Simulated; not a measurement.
# ZnAg: a line through an energy map

One line of a two-coordinate grid on ZnAg (Pm-3m, No. 221; 2 atoms in the cell): equal normal strain along x and y is varied, at amplitude of mode 4 (169 cm⁻¹) = −0.165 Å.

Program: an electronic-structure code. Level of theory: DFT LDA, scalar-relativistic, plane waves, PAW. These are calculated values, not measurements.

1 further run of the same task is left out (it didn't finish).

## Step 1: The system as given

Symmetry: Pm-3m, No. 221, cubic system. Conventional cell: a = 3.076 Å, b = 3.076 Å, c = 3.076 Å, α = 90.00°, β = 90.00°, γ = 90.00°. Zn (site symmetry m-3m) is surrounded by 8 Ag at 2.66 Å. Ag (site symmetry m-3m) is surrounded by 8 Zn at 2.66 Å.

As a file:

```xyz
2
Lattice="3.0761 0.0000 0.0000 0.0000 3.0761 0.0000 0.0000 0.0000 3.0761" Properties=species:S:1:pos:R:3 pbc="T T T"
Zn    1.5381    1.5381    1.5381
Ag    0.0000    0.0000    0.0000
```

It is the result of an earlier relaxation at this level (volume 14.55 Å³/atom; gap on the mesh: none (metal)).

## Step 2: Plan of the line

The energy is mapped over a normal mode and a strain (zone-centre modes of the cell shown) (x along [1 0 0], y along [0 1 0], z along [0 0 1] of the conventional cell).

First coordinate, amplitude of mode 4 (169 cm⁻¹), largest displacement in the unstrained cell: 7 values from −0.165 Å. Second coordinate, equal normal strain along x and y: 7 values from −4.00 %.

Nothing else is relaxed (the pattern is fixed in fractional coordinates). Energies count from the relaxed high-symmetry cell. Points are written as (first, second).

The modes come from a phonon run on the reference cell, made beforehand.

Displacement patterns for an amplitude of 1 (Å):

```csv
atom,x1,y1,z1
Zn1,1.000,0.000,0.000
Ag2,-0.606,0.000,0.000
```

## Step 3: Grid point (−0.165 Å, −4.00 %)

input.yaml reads:

```yaml
crystal:
  lattice:
    - [2.9530577559, 0.0, 0.0]
    - [0.0, 2.9530577559, 0.0]
    - [0.0, 0.0, 3.0761018291]
  atoms:
    - { symbol: Zn, position: [0.4463606834, 0.5, 0.5] }
    - { symbol: Ag, position: [0.0325113288, 0.0, 0.0] }
basis:
  ecutwfc: 520.0
kpoints:
  mp_grid: { grid: [14, 14, 14] }
hamiltonian:
  xc: lda
scf:
  occupations: { method: gaussian, width: 0.15 }
output:
  forces: true
  stress: true
  eigenvalues: true
```

The run is started by

```bash
dft run input.yaml --threads 1 --pin off --max-ram 2048MiB --backend cpu --events-out ev --progress --plain --runs-dir out
```

What it wrote, shortened:

```text
Warning: RAYON_NUM_THREADS=1 ignored (pool sized by the plan → 1); use --threads N
[...]
Pseudopotentials: kind: paw
Pseudopotential: Zn, paw, valence charge 12, recommended cutoff 420 eV (normal), Zn.paw
Pseudopotential: Ag, paw, valence charge 19, recommended cutoff 420 eV (normal), Ag.paw
Functional definition: SPW92
[...]
Crystal: 2 atoms, lattice volume = 26.825 Å³
Basis set: ecut = 520 eV, 739 PW (Γ)
Bands: 20, of which v1, the nominal top of the filled ones, is band 16 counted from 1 (15 counted from 0)
Symmetry: 4 space group operations
Space group: Pmm2 (ITA 25), of the structure as read, at distance tolerance 3.0e-5 Å
k-points: 512 of 2744 (time reversal used)
[...]
SCF iter   1: F=—  HF=-10704.273643 eV  |F-HF|=—  |Δ(HF+E_count)|=         —  Δρ=1.12e-2  dr2=2.59e-2  ethr=1.77e-3  ⟨swp⟩=5.0  Hψ=43461  notcnv=0
[...]
SCF iter   7: F=-10704.266330 eV  HF=-10704.266330 eV  |F-HF|=8.55e-11  |Δ(HF+E_count)|=   4.81e-8  Δρ=6.07e-6  dr2=3.86e-9  ethr=3.23e-10  ⟨swp⟩=6.3  Hψ=41846  notcnv=0
[...]
SCF converged after 7 iterations
Free energy (F): -10704.266330 eV
[...]
E sigma→0 (E₀):  -10704.263733 eV
Entropy (-TS):   -0.005193 eV (-2.597 meV/atom)
Fermi energy:    18.098202 eV
[...]
--- Forces (eV/Å), atoms counted from 1 ---
  atom   1  Zn     1.53272116     0.00000000     0.00000000
  atom   2  Ag    -1.53272187     0.00000000     0.00000000
[...]
--- Stress (GPa, compression-positive) ---
       14.520424       0.000000       0.000000
        0.000000      19.783206       0.000000
        0.000000       0.000000      19.707120
  P = ⅓ Tr σ = 18.0036 GPa (180.036 kbar)
--- Band table (eV; the first three rows and the last of 512) ---
  k-point 0: bands = ["-74.9663", "-38.5093", "-38.4868", "-38.4623", "7.1959", "9.1698", "9.3519", "10.0881", "10.2276", "10.3117", "11.8091", "12.1341", "13.3300", "13.3971", "13.4411", "22.8017", "24.1302", "24.5455", "29.4361", "30.1734"]
[...]
```

Run time: 33 s. Hardware: 1 thread of Arm Neoverse V1, shared host; peak memory 0.61 GiB.

Energy on the map's scale: 287 meV.

## Step 4: Point (−0.165 Å, −2.67 %)

Edit input.yaml of step 3 so:

```diff
@@ -2,4 +2,4 @@
   lattice:
-    - [2.9530577559, 0.0, 0.0]
-    - [0.0, 2.9530577559, 0.0]
+    - [2.9939699103, 0.0, 0.0]
+    - [0.0, 2.9939699103, 0.0]
     - [0.0, 0.0, 3.0761018291]
```

The run is started by

```bash
dft run input.yaml --threads 1 --pin off --max-ram 2048MiB --backend cpu --events-out ev --progress --plain --runs-dir out
```

What it wrote, shortened:

```text
[...]
SCF converged after 7 iterations
Free energy (F): -10704.333666 eV
[...]
E sigma→0 (E₀):  -10704.331164 eV
Entropy (-TS):   -0.005004 eV (-2.502 meV/atom)
Fermi energy:    17.463071 eV
[...]
--- Forces (eV/Å), atoms counted from 1 ---
  atom   1  Zn     1.39157128     0.00000000    -0.00000000
  atom   2  Ag    -1.39157621     0.00000000     0.00000000
[...]
--- Stress (GPa, compression-positive) ---
        9.463492      -0.000000      -0.000000
       -0.000000      14.155857      -0.000000
       -0.000000      -0.000000      13.986006
  P = ⅓ Tr σ = 12.5351 GPa (125.351 kbar)
--- Band table (eV; the first three rows and the last of 512) ---
  k-point 0: bands = ["-75.5017", "-39.0398", "-39.0252", "-39.0011", "6.8090", "8.7086", "8.8750", "9.5615", "9.6896", "9.7425", "11.3105", "11.5785", "12.7620", "12.8068", "12.8607", "22.4058", "23.2743", "23.6797", "28.7842", "29.1896"]
[...]
```

Run time: 34 s. Hardware: 1 thread of Arm Neoverse V1, shared host; peak memory 0.62 GiB.

That is 219 meV from the zero.

## Step 5: Point (−0.165 Å, −1.33 %)

Edit input.yaml of step 4 so:

```diff
@@ -2,4 +2,4 @@
   lattice:
-    - [2.9939699103, 0.0, 0.0]
-    - [0.0, 2.9939699103, 0.0]
+    - [3.0351896748, 0.0, 0.0]
+    - [0.0, 3.0351896748, 0.0]
     - [0.0, 0.0, 3.0761018291]
```

The run is started by

```bash
dft run input.yaml --threads 1 --pin off --max-ram 2048MiB --backend cpu --events-out ev --progress --plain --runs-dir out
```

What it wrote, shortened:

```text
[...]
SCF converged after 7 iterations
Free energy (F): -10704.378585 eV
[...]
E sigma→0 (E₀):  -10704.376241 eV
Entropy (-TS):   -0.004688 eV (-2.344 meV/atom)
Fermi energy:    16.848662 eV
[...]
--- Forces (eV/Å), atoms counted from 1 ---
  atom   1  Zn     1.25534210     0.00000000    -0.00000000
  atom   2  Ag    -1.25535099     0.00000000     0.00000000
[...]
--- Stress (GPa, compression-positive) ---
        5.071423      -0.000000      -0.000000
       -0.000000       9.212464      -0.000000
       -0.000000      -0.000000       9.038702
  P = ⅓ Tr σ = 7.7742 GPa (77.742 kbar)
--- Band table (eV; the first three rows and the last of 512) ---
  k-point 0: bands = ["-76.0184", "-39.5518", "-39.5447", "-39.5210", "6.4366", "8.2572", "8.4090", "9.0499", "9.1669", "9.1917", "10.8260", "11.0436", "12.2156", "12.2380", "12.3025", "22.0251", "22.4488", "22.8445", "27.9552", "28.3965"]
[...]
```

Run time: 35 s. Hardware: 1 thread of Arm Neoverse V1, shared host; peak memory 0.63 GiB.

That is 174 meV from the zero.

## Step 6: The run at (−0.165 Å, 0.00 %)

Edit input.yaml of step 5 so:

```diff
@@ -2,4 +2,4 @@
   lattice:
-    - [3.0351896748, 0.0, 0.0]
-    - [0.0, 3.0351896748, 0.0]
+    - [3.0761018291, 0.0, 0.0]
+    - [0.0, 3.0761018291, 0.0]
     - [0.0, 0.0, 3.0761018291]
```

The run is started by

```bash
dft run input.yaml --threads 1 --pin off --max-ram 2048MiB --backend cpu --events-out ev --progress --plain --runs-dir out
```

What it wrote, shortened:

```text
Warning: RAYON_NUM_THREADS=1 ignored (pool sized by the plan → 1); use --threads N
[...]
[... 4 set-up lines as earlier in the session ...]
[...]
Crystal: 2 atoms, lattice volume = 29.107 Å³
Basis set: ecut = 520 eV, 751 PW (Γ)
Bands: 20, of which v1, the nominal top of the filled ones, is band 16 counted from 1 (15 counted from 0)
Symmetry: 8 space group operations
Space group: P4mm (ITA 99), of the structure as read, at distance tolerance 3.1e-5 Å
k-points: 288 of 2744 (time reversal used)
[...]
SCF iter   1: F=—  HF=-10704.410582 eV  |F-HF|=—  |Δ(HF+E_count)|=         —  Δρ=1.12e-2  dr2=2.84e-2  ethr=1.77e-3  ⟨swp⟩=5.0  Hψ=24508  notcnv=0
[...]
SCF iter   7: F=-10704.402917 eV  HF=-10704.402917 eV  |F-HF|=1.58e-9  |Δ(HF+E_count)|=   2.13e-8  Δρ=8.82e-6  dr2=8.58e-9  ethr=3.23e-10  ⟨swp⟩=6.6  Hψ=26424  notcnv=0
[...]
SCF converged after 7 iterations
Free energy (F): -10704.402917 eV
[...]
E sigma→0 (E₀):  -10704.400648 eV
Entropy (-TS):   -0.004539 eV (-2.269 meV/atom)
Fermi energy:    16.263399 eV
[...]
--- Forces (eV/Å), atoms counted from 1 ---
  atom   1  Zn     1.12584475     0.00000000     0.00000000
  atom   2  Ag    -1.12585784     0.00000000     0.00000000
[...]
--- Stress (GPa, compression-positive) ---
        1.248985      -0.000000       0.000000
       -0.000000       4.933213       0.000000
        0.000000       0.000000       4.933213
  P = ⅓ Tr σ = 3.7051 GPa (37.051 kbar)
--- Band table (eV; the first three rows and the last of 288) ---
  k-point 0: bands = ["-76.5102", "-40.0391", "-40.0391", "-40.0158", "6.0832", "7.8217", "7.9601", "8.5599", "8.6666", "8.6666", "10.3610", "10.5370", "11.6974", "11.6974", "11.7734", "21.6643", "21.6643", "22.0504", "26.9796", "27.7344"]
[...]
```

Run time: 20 s. Hardware: 1 thread of Arm Neoverse V1, shared host; peak memory 0.49 GiB.

That is 150 meV from the zero.

## Step 7: Point (−0.165 Å, 1.33 %)

Edit input.yaml of step 6 so:

```diff
@@ -2,4 +2,4 @@
   lattice:
-    - [3.0761018291, 0.0, 0.0]
-    - [0.0, 3.0761018291, 0.0]
+    - [3.1170139834, 0.0, 0.0]
+    - [0.0, 3.1170139834, 0.0]
     - [0.0, 0.0, 3.0761018291]
```

The run is started by

```bash
dft run input.yaml --threads 1 --pin off --max-ram 2048MiB --backend cpu --events-out ev --progress --plain --runs-dir out
```

What it wrote, shortened:

```text
Warning: RAYON_NUM_THREADS=1 ignored (pool sized by the plan → 1); use --threads N
[...]
[... 4 set-up lines as earlier in the session ...]
[...]
Crystal: 2 atoms, lattice volume = 29.887 Å³
Basis set: ecut = 520 eV, 791 PW (Γ)
Bands: 20, of which v1, the nominal top of the filled ones, is band 16 counted from 1 (15 counted from 0)
[... 1 set-up line as earlier in the session ...]
Space group: Pmm2 (ITA 25), of the structure as read, at distance tolerance 3.1e-5 Å
k-points: 512 of 2744 (time reversal used)
[...]
SCF iter   1: F=—  HF=-10704.416902 eV  |F-HF|=—  |Δ(HF+E_count)|=         —  Δρ=1.11e-2  dr2=2.91e-2  ethr=1.77e-3  ⟨swp⟩=5.0  Hψ=43541  notcnv=0
[...]
SCF iter   7: F=-10704.409173 eV  HF=-10704.409173 eV  |F-HF|=3.03e-9  |Δ(HF+E_count)|=   2.25e-9  Δρ=9.63e-6  dr2=1.06e-8  ethr=3.23e-10  ⟨swp⟩=6.6  Hψ=47456  notcnv=0
[...]
SCF converged after 7 iterations
Free energy (F): -10704.409173 eV
[...]
E sigma→0 (E₀):  -10704.406578 eV
Entropy (-TS):   -0.005191 eV (-2.596 meV/atom)
Fermi energy:    15.700685 eV
[...]
--- Forces (eV/Å), atoms counted from 1 ---
  atom   1  Zn     1.00237965     0.00000000     0.00000000
  atom   2  Ag    -1.00239961     0.00000000     0.00000000
[...]
--- Stress (GPa, compression-positive) ---
       -2.081876       0.000000       0.000000
        0.000000       1.256412       0.000000
        0.000000       0.000000       1.489521
  P = ⅓ Tr σ = 0.2214 GPa (2.214 kbar)
--- Band table (eV; the first three rows and the last of 512) ---
  k-point 0: bands = ["-76.9823", "-40.5134", "-40.5071", "-40.4907", "5.7452", "7.3982", "7.5244", "8.0868", "8.1618", "8.1837", "9.9101", "10.0549", "11.1794", "11.2014", "11.2675", "20.9127", "21.2896", "21.3194", "25.9934", "26.9233"]
[...]
```

Wall time 37 s (1 thread of Arm Neoverse V1, shared host); peak memory 0.64 GiB.

Energy on the map's scale: 144 meV.

## Step 8: Grid point (−0.165 Å, 2.67 %)

Edit input.yaml of step 7 so:

```diff
@@ -2,4 +2,4 @@
   lattice:
-    - [3.1170139834, 0.0, 0.0]
-    - [0.0, 3.1170139834, 0.0]
+    - [3.1582337479, 0.0, 0.0]
+    - [0.0, 3.1582337479, 0.0]
     - [0.0, 0.0, 3.0761018291]
```

The run is started by

```bash
dft run input.yaml --threads 1 --pin off --max-ram 2048MiB --backend cpu --events-out ev --progress --plain --runs-dir out
```

What it wrote, shortened:

```text
Warning: RAYON_NUM_THREADS=1 ignored (pool sized by the plan → 1); use --threads N
[...]
[... 4 set-up lines as earlier in the session ...]
[...]
Crystal: 2 atoms, lattice volume = 30.682 Å³
Basis set: ecut = 520 eV, 807 PW (Γ)
Bands: 20, of which v1, the nominal top of the filled ones, is band 16 counted from 1 (15 counted from 0)
[... 2 set-up lines as earlier in the session ...]
k-points: 512 of 2744 (time reversal used)
[...]
SCF iter   1: F=—  HF=-10704.407354 eV  |F-HF|=—  |Δ(HF+E_count)|=         —  Δρ=1.11e-2  dr2=2.96e-2  ethr=1.77e-3  ⟨swp⟩=5.0  Hψ=43819  notcnv=0
[...]
SCF iter   7: F=-10704.399572 eV  HF=-10704.399572 eV  |F-HF|=6.12e-9  |Δ(HF+E_count)|=   5.18e-8  Δρ=1.11e-5  dr2=1.47e-8  ethr=3.23e-10  ⟨swp⟩=4.6  Hψ=48170  notcnv=0
[...]
SCF converged after 7 iterations
Free energy (F): -10704.399572 eV
[...]
E sigma→0 (E₀):  -10704.396586 eV
Entropy (-TS):   -0.005970 eV (-2.985 meV/atom)
Fermi energy:    15.157658 eV
[...]
--- Forces (eV/Å), atoms counted from 1 ---
  atom   1  Zn     0.88466498     0.00000000     0.00000000
  atom   2  Ag    -0.88468360     0.00000000     0.00000000
[...]
--- Stress (GPa, compression-positive) ---
       -4.873966       0.000000       0.000000
        0.000000      -1.839541       0.000000
        0.000000       0.000000      -1.590394
  P = ⅓ Tr σ = -2.7680 GPa (-27.680 kbar)
--- Band table (eV; the first three rows and the last of 512) ---
  k-point 0: bands = ["-77.4386", "-40.9714", "-40.9604", "-40.9493", "5.4192", "6.9831", "7.0985", "7.6264", "7.6732", "7.7140", "9.4678", "9.5947", "10.6799", "10.7232", "10.7802", "20.1873", "20.5551", "20.9870", "25.0203", "26.1032"]
[...]
```

It took 37 s on 1 thread of Arm Neoverse V1, shared host; peak memory 0.66 GiB.

On the map this point reads 153 meV.

## Step 9: Grid point (−0.165 Å, 4.00 %)

Edit input.yaml of step 8 so:

```diff
@@ -2,4 +2,4 @@
   lattice:
-    - [3.1582337479, 0.0, 0.0]
-    - [0.0, 3.1582337479, 0.0]
+    - [3.1991459023, 0.0, 0.0]
+    - [0.0, 3.1991459023, 0.0]
     - [0.0, 0.0, 3.0761018291]
```

The run is started by

```bash
dft run input.yaml --threads 1 --pin off --max-ram 2048MiB --backend cpu --events-out ev --progress --plain --runs-dir out
```

What it wrote, shortened:

```text
[...]
SCF converged after 7 iterations
Free energy (F): -10704.376481 eV
[...]
E sigma→0 (E₀):  -10704.373374 eV
Entropy (-TS):   -0.006214 eV (-3.107 meV/atom)
Fermi energy:    14.635019 eV
[...]
--- Forces (eV/Å), atoms counted from 1 ---
  atom   1  Zn     0.77481794     0.00000000     0.00000000
  atom   2  Ag    -0.77482654     0.00000000     0.00000000
[...]
--- Stress (GPa, compression-positive) ---
       -7.172640       0.000000       0.000000
        0.000000      -4.474144       0.000000
        0.000000       0.000000      -4.207631
  P = ⅓ Tr σ = -5.2848 GPa (-52.848 kbar)
--- Band table (eV; the first three rows and the last of 512) ---
  k-point 0: bands = ["-77.8730", "-41.4072", "-41.3923", "-41.3858", "5.1093", "6.5820", "6.6881", "7.1846", "7.2066", "7.2637", "9.0391", "9.1637", "10.2049", "10.2691", "10.3177", "19.4971", "19.8563", "20.6712", "24.0826", "25.3213"]
[...]
```

Wall time 38 s (1 thread of Arm Neoverse V1, shared host); peak memory 0.66 GiB.

That is 176 meV from the zero.

## Step 10: Results

| equal normal strain along x and y (%) | step | energy (meV) | slope (meV per %) | pressure (GPa) | largest force on an atom (eV/Å) |
| --- | --- | --- | --- | --- | --- |
| −4.00 | 3 | 287 | −60 | 18.0 | 1.53 |
| −2.67 | 4 | 219 | −42 | 12.5 | 1.39 |
| −1.33 | 5 | 174 | −26 | 7.8 | 1.25 |
| 0.00 | 6 | 150 | −11 | 3.7 | 1.13 |
| 1.33 | 7 | 144 | 2 | 0.2 | 1.00 |
| 2.67 | 8 | 153 | 13 | −2.8 | 0.89 |
| 4.00 | 9 | 176 | 22 | −5.3 | 0.78 |

Energies count from the relaxed high-symmetry cell. Slopes come from the forces (and the stress, where the cell changes), not from differences of energies.

What this shows: Along the line the energy is lowest at 1.33 %, 144 meV from the zero. A fit to energies and slopes at the lowest point and its two neighbours puts the minimum at 1.161 %, with a curvature of about 9.1 meV per %². The highest point computed, at −4.00 %, lies 143 meV above the lowest. This is one cut through a surface in two coordinates; the map's lowest point lies off it. With the other coordinates free, the energies away from the reference would be the same or lower.
